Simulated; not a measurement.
# Al₃Pt₂: a line through an energy map

How does the energy of Al₃Pt₂ (P-3m1, No. 164; 5 atoms in the cell) vary with strain +e along z and -e/2 along x and y, at amplitude of mode 14 (336 cm⁻¹) = −0.100 Å?

Program: an electronic-structure code. Level of theory: DFT PBEsol, scalar-relativistic, plane waves, PAW. These are calculated values, not measurements.

10 further runs of the same task are left out: 1 that didn't finish, 9 set aside as unsound or not needed.

### 1 The system as given

It takes space group P-3m1 (No. 164, trigonal). Conventional cell: a = 4.206 Å, b = 4.206 Å, c = 5.179 Å, α = 90.00°, β = 90.00°, γ = 120.00°. Al (site symmetry -3m) has 6 Pt at 2.57 Å as nearest neighbours. Around Al (site symmetry 3m) lie 5 Pt at 2.50 to 2.68 Å and 3 Al at 2.86 Å. Around Pt (site symmetry 3m) lie 8 Al at 2.50 to 2.68 Å.

Structure file:

```cif
data_structure
_symmetry_space_group_name_H-M 'P 1'
_symmetry_Int_Tables_number 1
_cell_length_a 4.2061
_cell_length_b 4.2061
_cell_length_c 5.1795
_cell_angle_alpha 90.000
_cell_angle_beta 90.000
_cell_angle_gamma 120.000
_cell_volume 79.36
loop_
_atom_site_label
_atom_site_type_symbol
_atom_site_fract_x
_atom_site_fract_y
_atom_site_fract_z
_atom_site_occupancy
Al1 Al 0.00000 0.00000 0.00000 1
Al2 Al 0.33333 0.66667 0.64654 1
Al3 Al 0.66667 0.33333 0.35346 1
Pt1 Pt 0.33333 0.66667 0.16447 1
Pt2 Pt 0.66667 0.33333 0.83553 1
```

It goes back to an entry of the Materials Project, which need not be the stable form.

It is the result of an earlier relaxation at this level (volume 15.87 Å³/atom; gap on the mesh: none (metal)).

### 2 The scan

The energy is mapped over a normal mode and a strain (zone-centre modes of the cell shown) (x along [1 0 0], y along [1 2 0], z along [0 0 1] of the conventional cell).

- amplitude of mode 14 (336 cm⁻¹), largest displacement in the unstrained cell: 11 values from −0.249 to 0.249 Å
- strain +e along z and -e/2 along x and y: 7 values from −7.00 to 7.00 %

Nothing else is relaxed (the pattern is fixed in fractional coordinates). Energies count from the relaxed high-symmetry cell. Points are written as (first, second).

The modes come from a phonon run on the reference cell, made beforehand.

The patterns, per unit of each coordinate (Å):

```
atom     x1      y1     z1
 Al1  0.000   1.000  0.000
 Al2  0.000  -0.146  0.000
 Al3  0.000  -0.146  0.000
 Pt4  0.000  -0.049  0.000
 Pt5  0.000  -0.049  0.000
```

### 3 Grid point (−0.100 Å, −7.00 %)

input.yaml reads:

```yaml
crystal:
  lattice:
    - [4.3533628418, 0.0, 0.0]
    - [-2.1766814209, 3.7701228129, 0.0]
    - [0.0, 0.0, 4.8169131948]
  atoms:
    - { symbol: Al, position: [-0.0136714379, -0.0273428758, 0.0] }
    - { symbol: Al, position: [0.3353279876, 0.6706559752, 0.6465371122] }
    - { symbol: Al, position: [0.668661321, 0.3373226419, 0.3534628878] }
    - { symbol: Pt, position: [0.3340028878, 0.6680057757, 0.1644702453] }
    - { symbol: Pt, position: [0.6673362212, 0.3346724424, 0.8355297547] }
basis:
  ecutwfc: 420
kpoints:
  mp_grid: { grid: [12, 12, 8] }
hamiltonian:
  xc: pbesol
scf:
  occupations: { method: gaussian, width: 0.15 }
output:
  forces: true
  stress: true
  eigenvalues: true
```

Command:

```console
$ dft run input.yaml --threads 4 --pin off --max-ram 8192MiB --backend cpu --events-out ev --progress --plain --runs-dir out
```

Standard output (excerpt; [...] marks lines left out):

```text
Warning: RAYON_NUM_THREADS=4 ignored (pool sized by the plan → 4); use --threads N
[...]
Pseudopotentials: kind: paw
Pseudopotential: Al, paw, valence charge 3, recommended cutoff 420 eV (normal), Al.paw
Pseudopotential: Pt, paw, valence charge 18, recommended cutoff 420 eV (normal), Pt.paw
Functional definition: PBEsol
[...]
Crystal: 5 atoms, lattice volume = 79.059 Å³
Basis set: ecut = 420 eV, 1559 PW (Γ), exchange–correlation on 60×60×72 points (8 copies of the dense FFT grid, shifted against one another)
Bands: 28, of which v1, the nominal top of the filled ones, is band 23 counted from 1 (22 counted from 0)
Symmetry: 2 space group operations
Space group: Cm (ITA 8), of the structure as read, at distance tolerance 4.3e-5 Å
k-points: 320 of 1152 (time reversal used)
[...]
SCF iter   1: F=—  HF=-26345.689781 eV  |F-HF|=—  |Δ(HF+E_count)|=         —  Δρ=3.84e-3  dr2=1.08e-2  ethr=1.77e-3  ⟨swp⟩=6.2  Hψ=40537  notcnv=0
[...]
SCF iter   6: F=-26345.688121 eV  HF=-26345.688121 eV  |F-HF|=1.64e-8  |Δ(HF+E_count)|=   4.97e-8  Δρ=5.89e-6  dr2=4.10e-8  ethr=2.22e-10  ⟨swp⟩=8.2  Hψ=39841  notcnv=0
[...]
SCF converged after 6 iterations
Free energy (F): -26345.688121 eV
[...]
E sigma→0 (E₀):  -26345.681944 eV
Entropy (-TS):   -0.012355 eV (-2.471 meV/atom)
Fermi energy:    13.743309 eV
[...]
--- Forces (eV/Å), atoms counted from 1 ---
  atom   1  Al     0.00000000     0.92268077     0.00484646
  atom   2  Al     0.00000000    -0.14441527     0.62212890
  atom   3  Al     0.00000000    -0.16002751    -0.62043269
  atom   4  Pt     0.00000000    -0.24439584    -0.94653363
  atom   5  Pt     0.00000000    -0.37382896     0.94002538
[...]
--- Stress (GPa, compression-positive) ---
       -5.630505      -0.000000      -0.000000
       -0.000000      -5.212532       0.143455
       -0.000000       0.143454      23.777584
  P = ⅓ Tr σ = 4.3115 GPa (43.115 kbar)
--- Band table (eV; the first three rows and the last of 320) ---
  k-point 0: bands = ["-85.3298", "-85.3238", "-39.6328", "-39.5926", "-39.5374", "-39.5369", "-39.4644", "-39.4641", "2.7215", "6.7485", "7.9288", "7.9983", "8.2101", "8.5632", "8.5723", "9.7930", "9.8007", "10.8220", "10.8239", "11.4064", "11.9276", "14.7199", "14.7310", "16.2216", [...]
[...]
```

Wall time 15 s (4 threads of Arm Neoverse V2, shared host); peak memory 0.74 GiB.

That is 0.541 eV from the zero.

### 4 Variant: mixing.algorithm broyden, mixing.beta 0.9, mixing.ndim 2

Edit input.yaml of step 3 so:

```diff
@@ -19,5 +19,6 @@
   occupations: { method: gaussian, width: 0.15 }
+  mixing: { algorithm: broyden, beta: 0.9, ndim: 2 }
 output:
   forces: true
+  eigenvalues: true
   stress: true
-  eigenvalues: true
```

Command:

```console
$ dft run input.yaml --threads 4 --pin off --max-ram 8192MiB --backend cpu --events-out ev --progress --plain --runs-dir out
```

Standard output (excerpt; [...] marks lines left out):

```text
Warning: RAYON_NUM_THREADS=4 ignored (pool sized by the plan → 4); use --threads N
[...]
Pseudopotentials: kind: paw
Pseudopotential: Al, paw, valence charge 3, recommended cutoff 420 eV (normal), Al.paw
Pseudopotential: Pt, paw, valence charge 18, recommended cutoff 420 eV (normal), Pt.paw
Functional definition: PBEsol
[...]
Crystal: 5 atoms, lattice volume = 79.059 Å³
Basis set: ecut = 420 eV, 1559 PW (Γ), exchange–correlation on 60×60×72 points (8 copies of the dense FFT grid, shifted against one another)
Bands: 28, of which v1, the nominal top of the filled ones, is band 23 counted from 1 (22 counted from 0)
Symmetry: 2 space group operations
Space group: Cm (ITA 8), of the structure as read, at distance tolerance 4.3e-5 Å
k-points: 320 of 1152 (time reversal used)
[...]
SCF converged after 6 iterations
Stability not checked: this state was not tested for a lower state beside it, because the mixer in use, unlike msr1, does not test its closes by its own steps (another_mixer; see scf.mixing.algorithm and scf.lower_state_search)
Free energy (F): -26345.688121 eV
[...]
E sigma→0 (E₀):  -26345.681944 eV
Entropy (-TS):   -0.012355 eV (-2.471 meV/atom)
Fermi energy:    13.743337 eV
[...]
--- Forces (eV/Å), atoms counted from 1 ---
  atom   1  Al     0.00000000     0.92268504     0.00483952
  atom   2  Al     0.00000000    -0.14441447     0.62209398
  atom   3  Al     0.00000000    -0.16002496    -0.62039947
  atom   4  Pt     0.00000000    -0.24439533    -0.94655291
  atom   5  Pt     0.00000000    -0.37382567     0.94003723
[...]
--- Stress (GPa, compression-positive) ---
       -5.630654      -0.000000      -0.000000
       -0.000000      -5.212670       0.143461
       -0.000000       0.143460      23.777637
  P = ⅓ Tr σ = 4.3114 GPa (43.114 kbar)
--- Band table (eV; the first three rows and the last of 320) ---
[... band rows left out ...]
[...]
```

It took 15 s on 4 threads of Arm Neoverse V2, shared host; peak memory 0.74 GiB.

```
    run     ending  energy change  pressure (GPa)  gap (eV)  force (eV/Å)  cycles  time
 step 3  converged              0             4.3      0.00          1.01       6  15 s
variant  converged   0.0 meV/atom             4.3      0.00          1.01       6  15 s
```

Energy and cycle count are those of the reference, so the change (mixing) left the result and the number of cycles as they were.

### 5 The run at (−0.100 Å, −4.67 %)

Edit input.yaml of step 3 so:

```diff
@@ -2,5 +2,5 @@
   lattice:
-    - [4.3533628418, 0.0, 0.0]
-    - [-2.1766814209, 3.7701228129, 0.0]
-    - [0.0, 0.0, 4.8169131948]
+    - [4.3043612214, 0.0, 0.0]
+    - [-2.1521806107, 3.7276861648, 0.0]
+    - [0.0, 0.0, 4.9375949985]
   atoms:
```

Command:

```console
$ dft run input.yaml --threads 4 --pin off --max-ram 8192MiB --backend cpu --events-out ev --progress --plain --runs-dir out
```

Standard output (excerpt; [...] marks lines left out):

```text
[...]
SCF converged after 6 iterations
Free energy (F): -26345.970451 eV
[...]
E sigma→0 (E₀):  -26345.964591 eV
Entropy (-TS):   -0.011719 eV (-2.344 meV/atom)
Fermi energy:    13.698677 eV
[...]
--- Forces (eV/Å), atoms counted from 1 ---
  atom   1  Al     0.00000000     0.99077740     0.00548733
  atom   2  Al     0.00000000    -0.15006641     0.35803110
  atom   3  Al     0.00000000    -0.16376024    -0.35644167
  atom   4  Pt     0.00000000    -0.27103579    -0.57292088
  atom   5  Pt     0.00000000    -0.40588845     0.56585583
[...]
--- Stress (GPa, compression-positive) ---
       -3.933006       0.000000       0.000000
        0.000000      -3.524011       0.167026
        0.000000       0.167025      14.266788
  P = ⅓ Tr σ = 2.2699 GPa (22.699 kbar)
--- Band table (eV; the first three rows and the last of 320) ---
  k-point 0: bands = ["-85.3628", "-85.3567", "-39.6383", "-39.5977", "-39.5782", "-39.5747", "-39.5049", "-39.5046", "2.6944", "6.7184", "7.8709", "7.9420", "8.1406", "8.5369", "8.5467", "9.7691", "9.7774", "10.8592", "10.8614", "11.2513", "11.7983", "14.8530", "14.8638", "16.4039", [...]
[...]
```

It took 14 s on 4 threads of Arm Neoverse V2, shared host; peak memory 0.74 GiB.

That is 0.258 eV from the zero.

### 6 Grid point (−0.100 Å, −2.33 %)

Edit input.yaml of step 5 so:

```diff
@@ -2,5 +2,5 @@
   lattice:
-    - [4.3043612214, 0.0, 0.0]
-    - [-2.1521806107, 3.7276861648, 0.0]
-    - [0.0, 0.0, 4.9375949985]
+    - [4.2551492936, 0.0, 0.0]
+    - [-2.1275746468, 3.6850673852, 0.0]
+    - [0.0, 0.0, 5.0587947499]
   atoms:
```

Command:

```console
$ dft run input.yaml --threads 4 --pin off --max-ram 8192MiB --backend cpu --events-out ev --progress --plain --runs-dir out
```

Standard output (excerpt; [...] marks lines left out):

```text
[...]
SCF converged after 7 iterations
Free energy (F): -26346.124381 eV
[...]
E sigma→0 (E₀):  -26346.118698 eV
Entropy (-TS):   -0.011365 eV (-2.273 meV/atom)
Fermi energy:    13.706603 eV
[...]
--- Forces (eV/Å), atoms counted from 1 ---
  atom   1  Al     0.00000000     1.06005286     0.00613696
  atom   2  Al    -0.00000000    -0.15472278     0.15242063
  atom   3  Al     0.00000000    -0.16639553    -0.15096165
  atom   4  Pt     0.00000000    -0.29938591    -0.24614010
  atom   5  Pt    -0.00000000    -0.43954425     0.23851578
[...]
--- Stress (GPa, compression-positive) ---
       -1.904136      -0.000000       0.000000
       -0.000000      -1.503108       0.188797
        0.000000       0.188796       6.434497
  P = ⅓ Tr σ = 1.0091 GPa (10.091 kbar)
--- Band table (eV; the first three rows and the last of 320) ---
  k-point 0: bands = ["-85.3830", "-85.3768", "-39.6400", "-39.6098", "-39.6048", "-39.5867", "-39.5311", "-39.5307", "2.6761", "6.6740", "7.8198", "7.8997", "8.0682", "8.5217", "8.5321", "9.7476", "9.7564", "10.8945", "10.8969", "11.1234", "11.6944", "15.0060", "15.0163", "16.5929", [...]
[...]
```

Run time: 15 s. Hardware: 4 threads of Arm Neoverse V2, shared host; peak memory 0.74 GiB.

On the map this point reads 0.105 eV.

(Part 1 of 2 ends here.)
